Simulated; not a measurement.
# TiO2 (Rutile) (110): surface energy and levels, part 2 of 2

Aim: for TiO2 (Rutile), compute energy, relaxation and work function or band edges of the (110) face.

DFT PBE, scalar-relativistic, plane waves, PAW. The steps go on from the part before.

### Step 5. All atoms of the slab relaxed

Contents of input.yaml:

```yaml
crystal:
  lattice:
    - [2.9638820276, 0.0, 0.0]
    - [0.0, 6.5665824893, 0.0]
    - [0.0, 0.0, 30.6924477955]
  atoms:
    - { symbol: O, position: [0.0, 0.0, 0.2443597868] }
    - { symbol: Ti, position: [0.0, 0.5, 0.2860521737] }
    - { symbol: Ti, position: [0.5, 0.0, 0.2860521737] }
    - { symbol: O, position: [0.5, 0.3051282519, 0.2860521737] }
    - { symbol: O, position: [0.5, 0.6948717481, 0.2860521737] }
    - { symbol: O, position: [0.0, 0.0, 0.3277445606] }
    - { symbol: O, position: [0.0, 0.5, 0.3513337] }
    - { symbol: Ti, position: [0.0, 0.0, 0.3930260869] }
    - { symbol: Ti, position: [0.5, 0.5, 0.3930260869] }
    - { symbol: O, position: [0.5, 0.8051282519, 0.3930260869] }
    - { symbol: O, position: [0.5, 0.1948717481, 0.3930260869] }
    - { symbol: O, position: [0.0, 0.5, 0.4347184738] }
    - { symbol: O, position: [0.0, 0.0, 0.4583076131] }
    - { symbol: Ti, position: [0.0, 0.5, 0.5] }
    - { symbol: Ti, position: [0.5, 0.0, 0.5] }
    - { symbol: O, position: [0.5, 0.3051282519, 0.5] }
    - { symbol: O, position: [0.5, 0.6948717481, 0.5] }
    - { symbol: O, position: [0.0, 0.0, 0.5416923869] }
    - { symbol: O, position: [0.0, 0.5, 0.5652815262] }
    - { symbol: Ti, position: [0.0, 0.0, 0.6069739131] }
    - { symbol: Ti, position: [0.5, 0.5, 0.6069739131] }
    - { symbol: O, position: [0.5, 0.8051282519, 0.6069739131] }
    - { symbol: O, position: [0.5, 0.1948717481, 0.6069739131] }
    - { symbol: O, position: [0.0, 0.5, 0.6486663] }
    - { symbol: O, position: [0.0, 0.0, 0.6722554394] }
    - { symbol: Ti, position: [0.0, 0.5, 0.7139478263] }
    - { symbol: Ti, position: [0.5, 0.0, 0.7139478263] }
    - { symbol: O, position: [0.5, 0.3051282519, 0.7139478263] }
    - { symbol: O, position: [0.5, 0.6948717481, 0.7139478263] }
    - { symbol: O, position: [0.0, 0.0, 0.7556402132] }
basis:
  ecutwfc: 420
kpoints:
  mp_grid: { grid: [9, 4, 1] }
hamiltonian:
  xc: pbe
scf:
  occupations: { method: gaussian, width: 0.05 }
output:
  forces: true
  eigenvalues: true
  write_density: true
  write_potential: true
  elf: true
  volumetric_format: npy
relax:
  adjacent_minimum: "off"
  f_tol: 0.02
  max_steps: 60
efield:
  axis: 3
  dipole_correction: true
```

On the command line:

```console
$ dft run input.yaml --threads 4 --pin off --max-ram 10240MiB --backend cpu --events-out ev --progress --plain --runs-dir out
```

The program printed:

```text
Warning: RAYON_NUM_THREADS=4 ignored (pool sized by the plan → 4); use --threads N
Engine: dft, x86_64-unknown-linux-gnu
Pseudopotentials: kind: paw
Pseudopotential: O, paw, valence charge 6, recommended cutoff 420 eV (normal), O.paw
Pseudopotential: Ti, paw, valence charge 12, recommended cutoff 420 eV (normal), Ti.paw
Functional definition: PBE
  parameter kappa = 0.804
  parameter beta = 0.06672455060314922
  exchange = pbe_x(kappa = kappa, mu = beta*pi^2/3)
  correlation = pbe_c(beta = beta)
Crystal: 30 atoms, lattice volume = 597.354 Å³
Basis set: ecut = 420 eV, 11563 PW (Γ), exchange–correlation on 40×90×432 points (8 copies of the dense FFT grid, shifted against one another)
Bands: 150, of which v1, the nominal top of the filled ones, is band 120 counted from 1 (119 counted from 0)
Symmetry: 4 space group operations
k-points: 15 of 36
Non-local potential: O, projectors of the file, l = 0: 2, l = 1: 2, l = 2: 1
Non-local potential: Ti, projectors of the file, l = 0: 3, l = 1: 2, l = 2: 3, l = 3: 1
PAW form: soft (Blöchl's): semilocal exchange-correlation on the pseudo side does not see the compensation charge
PAW one-centre angular grid: O, 110 points (default); XC on 64 Gauss nodes
PAW one-centre angular grid: Ti, 590 points (default); XC on 64 Gauss nodes
Initial density: superposition of atomic densities (neutral atoms: chi_scale 0, normalization atom), corrected by the library's trained network
Initial wavefunctions: pseudopotential atomic-orbital guess
Functional: x = pbe(κ = 0.804, μ = 0.2195149727645171), c = pbe(β = 0.06672455060314922)
SCF iter   1: F=—  HF=-36383.273137 eV  |F-HF|=—  |Δ(HF+E_count)|=         —  Δρ=4.25e-3  dr2=4.76e-1  ethr=1.77e-3  p=0.000 e·Å  D=1.94e-13 V/Å  ΔV_dip=-0.00 eV  dr2_dipole=1.97e-7  V_vac-E_F(+/−)=6.25/6.25 eV  ⟨swp⟩=6.3  Hψ=9290  notcnv=0  defer=12
efield: sawtooth ramp at fractional position 0.9500 (placed from the atoms, in the widest stretch of the axis that holds none; the zero of the levels goes with the place), width 0.1000; the density the first Hamiltonian is built on has a dipole p = 0.000 e·Å; the dipole correction subtracts the counter field D = 1.94e-13 V/Å, which shifts the + side's vacuum level by -0.00 eV against the − side's; the planar-averaged density in the ramp window peaks in size at 2.1e-5 e/Å³
preconditioner: auto → Resta (q_TF=auto, 2.344 Å⁻¹)  ε∞=5.4  [insulator: Δε(μ)=1.247 eV  Ē_g=9.114 eV  σ=0.050 eV  W_gap=1.00  n_scr=120 (ndim 8)  ℏωp=19.2 eV  f_vac=0.450  D(μ)=0.00/eV (n_scr^D=0)  ε∞_Penn≈5.4  vacuum switching on, ρ_ref=6.0e-3 e/Å³]
SCF iter   2: F=—  HF=-36383.226638 eV  |F-HF|=—  |Δ(HF+E_count)|=   4.65e-2  Δρ=3.59e-3  dr2=7.30e-2  ethr=1.98e-4  p=-0.000 e·Å  D=-3.11e-5 V/Å  ΔV_dip=0.00 eV  dr2_dipole=1.15e-7  V_vac-E_F(+/−)=6.40/6.40 eV  ⟨swp⟩=2.0  Hψ=3288  notcnv=0  defer=281
SCF iter   3: F=—  HF=-36383.221558 eV  |F-HF|=—  |Δ(HF+E_count)|=   5.08e-3  Δρ=1.97e-3  dr2=4.13e-2  ethr=3.04e-5  p=-0.000 e·Å  D=-1.17e-5 V/Å  ΔV_dip=0.00 eV  dr2_dipole=1.06e-8  V_vac-E_F(+/−)=6.44/6.43 eV  ⟨swp⟩=2.3  Hψ=2961  notcnv=0  defer=281
SCF iter   4: F=—  HF=-36383.217689 eV  |F-HF|=—  |Δ(HF+E_count)|=   3.87e-3  Δρ=6.60e-4  dr2=3.33e-3  ethr=1.72e-5  p=-0.000 e·Å  D=-3.11e-6 V/Å  ΔV_dip=0.00 eV  dr2_dipole=8.89e-10  V_vac-E_F(+/−)=6.45/6.45 eV  ⟨swp⟩=2.2  Hψ=2745  notcnv=0  defer=281
SCF iter   5: F=—  HF=-36383.217265 eV  |F-HF|=—  |Δ(HF+E_count)|=   4.25e-4  Δρ=4.21e-4  dr2=1.19e-3  ethr=1.39e-6  p=0.000 e·Å  D=1.61e-6 V/Å  ΔV_dip=-0.00 eV  dr2_dipole=1.25e-10  V_vac-E_F(+/−)=6.46/6.46 eV  ⟨swp⟩=2.0  Hψ=3564  notcnv=0  defer=284
SCF iter   6: F=—  HF=-36383.217218 eV  |F-HF|=—  |Δ(HF+E_count)|=   4.61e-5  Δρ=1.46e-4  dr2=1.07e-4  ethr=4.94e-7  p=0.000 e·Å  D=2.09e-6 V/Å  ΔV_dip=-0.00 eV  dr2_dipole=1.19e-10  V_vac-E_F(+/−)=6.47/6.47 eV  ⟨swp⟩=2.0  Hψ=2984  notcnv=0  defer=286
SCF iter   7: F=—  HF=-36383.217236 eV  |F-HF|=—  |Δ(HF+E_count)|=   1.72e-5  Δρ=8.97e-5  dr2=5.17e-5  ethr=4.47e-8  p=0.000 e·Å  D=1.02e-6 V/Å  ΔV_dip=-0.00 eV  dr2_dipole=8.86e-11  V_vac-E_F(+/−)=6.46/6.46 eV  ⟨swp⟩=2.7  Hψ=3636  notcnv=0  defer=287
SCF iter   8: F=-36383.217238 eV  HF=-36383.217237 eV  |F-HF|=1.16e-6  |Δ(HF+E_count)|=   8.99e-7  Δρ=2.55e-5  dr2=3.76e-6  ethr=4.17e-9  p=-0.000 e·Å  D=-7.34e-8 V/Å  ΔV_dip=0.00 eV  dr2_dipole=1.94e-11  V_vac-E_F(+/−)=6.46/6.46 eV  ⟨swp⟩=18.3  Hψ=22103  notcnv=0
SCF 1 converged in 8 iterations: F = -36383.217238 eV  dr2 = 3.76e-6
relax step   1: F+E_penalty+E_count = -36383.21723777 eV  Δ(F+E_penalty+E_count) = +0.000e0 eV  max|allowed force component| = 3.456e0 eV/Å  Δτ_max = 0.0000 Å  (8 SCF iters, dr2 threshold 1.00e-5 eV, accepted)
[... 14 lines left out ...]
relax step   2: F+E_penalty+E_count = -36384.47644515 eV  Δ(F+E_penalty+E_count) = -1.259e0 eV  max|allowed force component| = 2.445e0 eV/Å  Δτ_max = 0.0960 Å  (8 SCF iters, dr2 threshold 1.00e-4 eV, accepted)
[... 23 lines left out ...]
relax step   4: F+E_penalty+E_count = -36385.24528039 eV  Δ(F+E_penalty+E_count) = -7.602e-2 eV  max|allowed force component| = 3.710e-1 eV/Å  Δτ_max = 0.0636 Å  (7 SCF iters, dr2 threshold 1.00e-4 eV, accepted)
[... 21 lines left out ...]
relax step   6: F+E_penalty+E_count = -36385.26539711 eV  Δ(F+E_penalty+E_count) = -1.066e-2 eV  max|allowed force component| = 5.444e-2 eV/Å  Δτ_max = 0.0173 Å  (7 SCF iters, dr2 threshold 8.32e-6 eV, accepted)
[... 11 lines left out ...]
relax step   7: F+E_penalty+E_count = -36385.26565169 eV  Δ(F+E_penalty+E_count) = -2.546e-4 eV  max|allowed force component| = 1.245e-2 eV/Å  Δτ_max = 0.0040 Å  (8 SCF iters, accepted)
WARN: The output density's exchange-correlation potential varies sharply where the density is thin. Do not read a vacuum level from v_tot or v_xc, or from such a field of the output density. On a cell that repeats whose density bears no net charge and no dipole along the vacuum's axis use v_es (v_loc + v_h of the components); under efield.dipole_correction with no amplitude use v_es + v_field, which holds any external_charges[].barrier, or the levels of the report's work_function block, which leave it out; under a non-zero efield.amplitude the vacuum is tilted and has no level; on a cell that repeats and bears such a dipole with no correction it is tilted too, and efield.dipole_correction with no amplitude gives each side of its ramp a level where efield: is served; in a cell that repeats whose density bears a net charge (total_charge, or a fill off its count) it is curved and has none; of a slab under crystal.periodic whose density bears no net charge use v_es, which has a level on each side, short of where the two are joined; of another it falls or rises all the way out and has none; of a slab beside external_charges read slab_vacuum_level instead, which it has where they leave it neutral. The grid or the basis barely resolves most such structure, and the values can differ between equally converged runs; as a rule a tighter scf.convergence.dr2_threshold does not remove it. Where the density itself ripples (under the LDA too) a higher basis.ecutwfc lessens it. The files hold the spikes' plane waves up to the density's cutoff. Files: v_tot_of_output_density and the like, and their columns of v_z.tsv (output.write_potential); v_xc_of_output_density and the like, and their columns of v_comp_z.tsv (output.write_potential_components). Measured: with its Gaussian average of σ = 0.25 Å subtracted twice, the exchange-correlation potential is over 0.1 eV at 270 of the grid points where the equally averaged density (valence and model cores) is under 1e-3 e/Å³, and 0.208 eV at the most among them, at an averaged density of 7.9e-7 e/Å³. The input density's (outcome.potential() and, of a run that writes arrays, v_tot and v_xc) is over 0.1 eV, so measured, at 119 points of its own thin density, 0.260 eV at the most. See output.write_potential in the manual, Limitations
SCF converged after 8 iterations
Free energy (F): -36385.265652 eV
Harris-Foulkes:  -36385.265652 eV  (|F-HF|=1.96e-9)
Internal energy: -36385.265652 eV  (E = F + TS)
E sigma→0 (E₀):  -36385.265652 eV
Fermi energy:    2.150884 eV
Dipole field:    D = -0.000002 V/Å  (p = -0.000006 e·Å, saw-weighted, corrected)
Work function:   Φ+ = 6.4331 eV   Φ− = 6.4330 eV
Levels:          The Fermi level and band energies are counted from a zero that moves with the ramp; work functions are not
--- Per-component energies (eV) ---
  E_band       = -3793.387755
  E_kinetic    = 6217.598011
  E_local      = -311944.029734  (includes V_loc(G=0)·N_el)
  E_nonlocal   = 984.763826
  E_hartree    = 153219.353869
  E_xc         = -2458.143727
  E_vxc        = -3112.387911  (∫ρ·V_xc dr)
  E_paw        = -13609.021580  (= ΣΔE_a)
  E_vpaw       = -2378.078912  (= ΣTr[D̂ρ^β])
  E_aug_tail   = 0.050398  (compensation charges beyond the density's cutoff)
  E_efield     = 0.000000  (sawtooth field / dipole correction)
  E_vefield    = -0.000000  (∫n·V_field dr)
  E_ewald      = 131204.163286
  E_smearing   = -0.000000  (= −TS)
  E_closure    = -0.000000  (closes the sum)
  Σ components = -36385.265652   (vs F -36385.265652, Δ=0.00e0)
--- Forces (eV/Å), atoms counted from 1 ---
  atom   1  O      0.00000000     0.00000000     0.00184451
  atom   2  Ti     0.00000000     0.00000000    -0.00029188
  atom   3  Ti     0.00000000     0.00000000     0.00210057
  atom   4  O      0.00000000    -0.01022265    -0.00125424
  atom   5  O      0.00000000     0.01022265    -0.00125424
  atom   6  O      0.00000000     0.00000000     0.00187445
  atom   7  O      0.00000000     0.00000000     0.00257902
  atom   8  Ti     0.00000000     0.00000000    -0.01242922
  atom   9  Ti     0.00000000     0.00000000    -0.00468634
  atom  10  O      0.00000000    -0.00438175     0.00307194
  atom  11  O      0.00000000     0.00438175     0.00307194
  atom  12  O      0.00000000     0.00000000     0.00550183
  atom  13  O      0.00000000     0.00000000    -0.00158269
  atom  14  Ti     0.00000000     0.00000000     0.00002842
  atom  15  Ti     0.00000000     0.00000000     0.00000329
  atom  16  O      0.00000000    -0.00139200    -0.00000496
  atom  17  O      0.00000000     0.00139200    -0.00000496
  atom  18  O      0.00000000     0.00000000     0.00155384
  atom  19  O      0.00000000     0.00000000    -0.00552236
  atom  20  Ti     0.00000000     0.00000000     0.01245278
  atom  21  Ti     0.00000000     0.00000000     0.00470169
  atom  22  O      0.00000000    -0.00440291    -0.00307635
  atom  23  O      0.00000000     0.00440291    -0.00307635
  atom  24  O      0.00000000     0.00000000    -0.00260205
  atom  25  O      0.00000000     0.00000000    -0.00186827
  atom  26  Ti     0.00000000     0.00000000     0.00030713
  atom  27  Ti     0.00000000     0.00000000    -0.00209989
  atom  28  O      0.00000000    -0.01022771     0.00125435
  atom  29  O      0.00000000     0.01022771     0.00125435
  atom  30  O      0.00000000     0.00000000    -0.00184624
  max |Σ_I F_I| component: 5.44e-8 eV/Å
--- Band table (eV; the first three rows and the last of 15) ---
[... 4 lines left out ...]
--- Relaxed structure (7 steps of the walk, 7 accepted, 0 SCFs on fresh bases) ---
  F+E_penalty+E_count = -36385.26565169 eV   max|allowed force component| = 1.245e-2 eV/Å
  atoms:
    - { symbol: O, position: [-5.414998321044162e-37, -1.757723389103272e-20, 0.24419039811988863] }
    - { symbol: Ti, position: [-5.414998321044162e-37, 0.49999999999999994, 0.2910900457340637] }
    - { symbol: Ti, position: [0.5, -1.757723389103272e-20, 0.2790990229736781] }
    - { symbol: O, position: [0.5, 0.31319131816328655, 0.280230501633824] }
    - { symbol: O, position: [0.5, 0.6868086818367131, 0.280230501633824] }
    - { symbol: O, position: [-5.414998321044162e-37, -1.757723389103272e-20, 0.3278566253418441] }
    - { symbol: O, position: [-5.414998321044162e-37, 0.49999999999999994, 0.35034446287341175] }
    - { symbol: Ti, position: [-5.414998321044162e-37, -1.757723389103272e-20, 0.3887702876403606] }
    - { symbol: Ti, position: [0.5, 0.49999999999999994, 0.3952390094290962] }
    - { symbol: O, position: [0.5, 0.8000924678697628, 0.39238474351164276] }
    - { symbol: O, position: [0.5, 0.19990753213023718, 0.39238474351164276] }
    - { symbol: O, position: [-5.414998321044162e-37, 0.49999999999999994, 0.4341258213693386] }
    - { symbol: O, position: [-5.414998321044162e-37, -1.757723389103272e-20, 0.4582109680335598] }
    - { symbol: Ti, position: [-5.414998321044162e-37, 0.49999999999999994, 0.4999999450155509] }
    - { symbol: Ti, position: [0.5, -1.757723389103272e-20, 0.5000000413677496] }
    - { symbol: O, position: [0.5, 0.3090403337527705, 0.5000000126256787] }
    - { symbol: O, position: [0.5, 0.6909596662472289, 0.5000000126256787] }
    - { symbol: O, position: [-5.414998321044162e-37, -1.757723389103272e-20, 0.5417890963191972] }
    - { symbol: O, position: [-5.414998321044162e-37, 0.49999999999999994, 0.5658741755231198] }
    - { symbol: Ti, position: [-5.414998321044162e-37, -1.757723389103272e-20, 0.6112297216360575] }
    - { symbol: Ti, position: [0.5, 0.49999999999999994, 0.604760953931374] }
    - { symbol: O, position: [0.5, 0.8000925863790423, 0.6076152611549235] }
    - { symbol: O, position: [0.5, 0.19990741362095765, 0.6076152611549235] }
    - { symbol: O, position: [-5.414998321044162e-37, 0.49999999999999994, 0.6496555402982467] }
    - { symbol: O, position: [-5.414998321044162e-37, -1.757723389103272e-20, 0.6721433708933527] }
    - { symbol: Ti, position: [-5.414998321044162e-37, 0.49999999999999994, 0.7089099281100908] }
    - { symbol: Ti, position: [0.5, -1.757723389103272e-20, 0.7209009776386879] }
    - { symbol: O, position: [0.5, 0.3131913329752784, 0.7197694836151706] }
    - { symbol: O, position: [0.5, 0.6868086670247214, 0.7197694836151706] }
    - { symbol: O, position: [-5.414998321044162e-37, -1.757723389103272e-20, 0.7558096026688502] }
```

Run time: 3.4 min. Hardware: 4 threads of Intel Xeon 6975P-C (Granite Rapids), shared host; peak memory 2.6 GiB.

Relaxation path:

| step | E - E(step 1) (eV/cell) | largest force component (eV/Å) |
| --- | --- | --- |
| 1 | 0.0000 | 3.4559 |
| 2 | -1.2592 | 2.4452 |
| 3 | -1.9520 | 1.0364 |
| 4 | -2.0280 | 0.3710 |
| 5 | -2.0375 | 0.2549 |
| 6 | -2.0482 | 0.0544 |
| 7 | -2.0484 | 0.0125 |

Step 1 is the start.

From the log: gap on the mesh 1.65 eV; ionisation potential 7.26 eV; electron affinity 5.61 eV.

Plane-averaged electrostatic potential energy of an electron across the slab, counted from the valence-band top:

(z (Å), V (eV)): (1.71, 7.26), (2.27, 7.26), (2.84, 7.26), (3.41, 7.26), (3.98, 7.26), (4.55, 7.26), (5.12, 7.26), (5.68, 7.24), (6.25, 7.13), (6.82, 6.23), (7.39, 1.95), (7.96, -2.43), (8.53, -12.81), (8.81, -12.79), (9.38, -2.97), (9.95, 0.78), (10.52, 1.02), (11.08, -0.23), (11.65, -9.67), (12.22, -13.15), (12.79, -1.82), (13.36, 1.42), (13.93, 1.51), (14.49, -0.65), (15.06, -11.50), (15.63, -11.50), (16.20, -0.65), (16.77, 1.51), (17.34, 1.42), (17.90, -1.82), (18.47, -13.15), (19.04, -9.67), (19.61, -0.23), (20.18, 1.02), (20.75, 0.78), (21.31, -2.97), (21.88, -12.79), (22.17, -12.81), (22.74, -2.43), (23.30, 1.95), (23.87, 6.23), (24.44, 7.13), (25.01, 7.24), (25.58, 7.26), (26.15, 7.26), (26.71, 7.26), (27.28, 7.26), (27.85, 7.26), (28.42, 7.26), (28.99, 7.26)

Density in a lattice plane of the grid's cell (edges 6.57 and 30.69 Å, at 0.500 of the third edge), which holds Ti and O.

Values in e/Å³, 12 rows by 6 columns:
```
0.00 0.00 0.00 0.00 0.00 0.00
0.00 0.00 0.00 0.00 0.00 0.00
0.64 0.11 0.39 0.07 0.39 0.11
0.10 0.03 0.04 0.08 0.04 0.03
0.10 0.78 0.23 2.40 0.23 0.78
9.93 0.67 6.97 0.28 6.97 0.67
0.10 0.78 0.23 2.40 0.23 0.78
0.10 0.03 0.04 0.08 0.04 0.03
0.64 0.11 0.39 0.07 0.39 0.11
0.00 0.00 0.00 0.00 0.00 0.00
0.00 0.00 0.00 0.00 0.00 0.00
0.00 0.00 0.00 0.00 0.00 0.00
```
Columns run along the first of these edges and rows up along the second, over one cell in 6 and 12 even steps from the bottom left corner. Atoms in the plane (fractional): Ti at (1.00, 0.28), O at (0.31, 0.28), O at (0.69, 0.28), Ti at (0.50, 0.40), O at (0.80, 0.39), O at (0.20, 0.39), Ti at (1.00, 0.50), O at (0.31, 0.50), O at (0.69, 0.50), Ti at (0.50, 0.60), O at (0.80, 0.61), O at (0.20, 0.61), Ti at (1.00, 0.72), O at (0.31, 0.72), O at (0.69, 0.72).

ELF in the same plane.

Values, 12 rows by 6 columns:
```
0.00 0.00 0.00 0.00 0.00 0.00
0.00 0.00 0.00 0.00 0.00 0.00
0.22 0.10 0.71 0.08 0.71 0.10
0.06 0.02 0.02 0.05 0.02 0.02
0.06 0.77 0.22 0.56 0.22 0.77
0.00 0.38 0.40 0.14 0.40 0.38
0.06 0.77 0.22 0.56 0.22 0.77
0.06 0.02 0.02 0.05 0.02 0.02
0.22 0.10 0.71 0.08 0.71 0.10
0.00 0.00 0.00 0.00 0.00 0.00
0.00 0.00 0.00 0.00 0.00 0.00
0.00 0.00 0.00 0.00 0.00 0.00
```
Columns run along the first of these edges and rows up along the second, over one cell in 6 and 12 even steps from the bottom left corner. Atoms in the plane (fractional): Ti at (1.00, 0.28), O at (0.31, 0.28), O at (0.69, 0.28), Ti at (0.50, 0.40), O at (0.80, 0.39), O at (0.20, 0.39), Ti at (1.00, 0.50), O at (0.31, 0.50), O at (0.69, 0.50), Ti at (0.50, 0.60), O at (0.80, 0.61), O at (0.20, 0.61), Ti at (1.00, 0.72), O at (0.31, 0.72), O at (0.69, 0.72).

Both are smooth fields of the valence electrons: close to the nuclei they are not physical.

Outside the cores ELF peaks at 0.85 in the shell around O, 0.6 Å from O; 0.84 on the O–Ti line, 0.7 Å from O; 0.83 beside O, off the lines to its neighbours, 0.6 Å from O.

### Step 6. What the (110) slab gives

γ = (E_slab − N E_bulk) / (2A); here N = 30 and A = 19.46 Å².

|  | as cut | relaxed |
| --- | --- | --- |
| surface energy, mean of both faces | 1.36 J/m² | 0.52 J/m² |
| gap of the slab on the mesh | 1.26 eV | 1.65 eV |
| bulk valence top under the vacuum level | 7.35 eV | 7.12 eV |
| bulk conduction bottom under the vacuum level | 5.49 eV | 5.26 eV |
| dipole along +c (e·Å/cell) | 0.000 | 0.000 |

The bulk's band edges are placed through the mean potential in the slab's middle.

Spacings of the planes, from the bottom up:

| plane | atoms | spacing to the next, as cut (Å) | relaxed (Å) | change (%) | rumpling (Å) |
| --- | --- | --- | --- | --- | --- |
| 1 | O | 1.280 | 1.181 | -7.7 | 0.000 |
| 2 | Ti2O2 | 1.280 | 1.387 | +8.4 | 0.368 |
| 3 | O | 0.724 | 0.690 | -4.7 | 0.000 |
| 4 | O | 1.280 | 1.284 | +0.4 | 0.000 |
| 5 | Ti2O2 | 1.280 | 1.287 | +0.6 | 0.199 |
| 6 | O | 0.724 | 0.739 | +2.1 | 0.000 |
| 7 | O | 1.280 | 1.283 | +0.2 | 0.000 |
| 8 | Ti2O2 | 1.280 | 1.283 | +0.2 | 0.000 |
| 9 | O | 0.724 | 0.739 | +2.1 | 0.000 |
| 10 | O | 1.280 | 1.287 | +0.6 | 0.000 |
| 11 | Ti2O2 | 1.280 | 1.284 | +0.4 | 0.199 |
| 12 | O | 0.724 | 0.690 | -4.7 | 0.000 |
| 13 | O | 1.280 | 1.387 | +8.4 | 0.000 |
| 14 | Ti2O2 | 1.280 | 1.181 | -7.7 | 0.368 |
| 15 | O |  |  |  | 0.000 |

### Step 7. Results

The summary covers parts 1 to 2.

| quantity | value |
| --- | --- |
| surface energy, (110), cut with O on top | 0.52 J/m² |
| bulk valence top under the vacuum level, (110), cut with O on top | 7.12 eV |

The outermost spacing of (110) contracts by 7.7 %, and relaxation gains 0.843 J/m² a face.
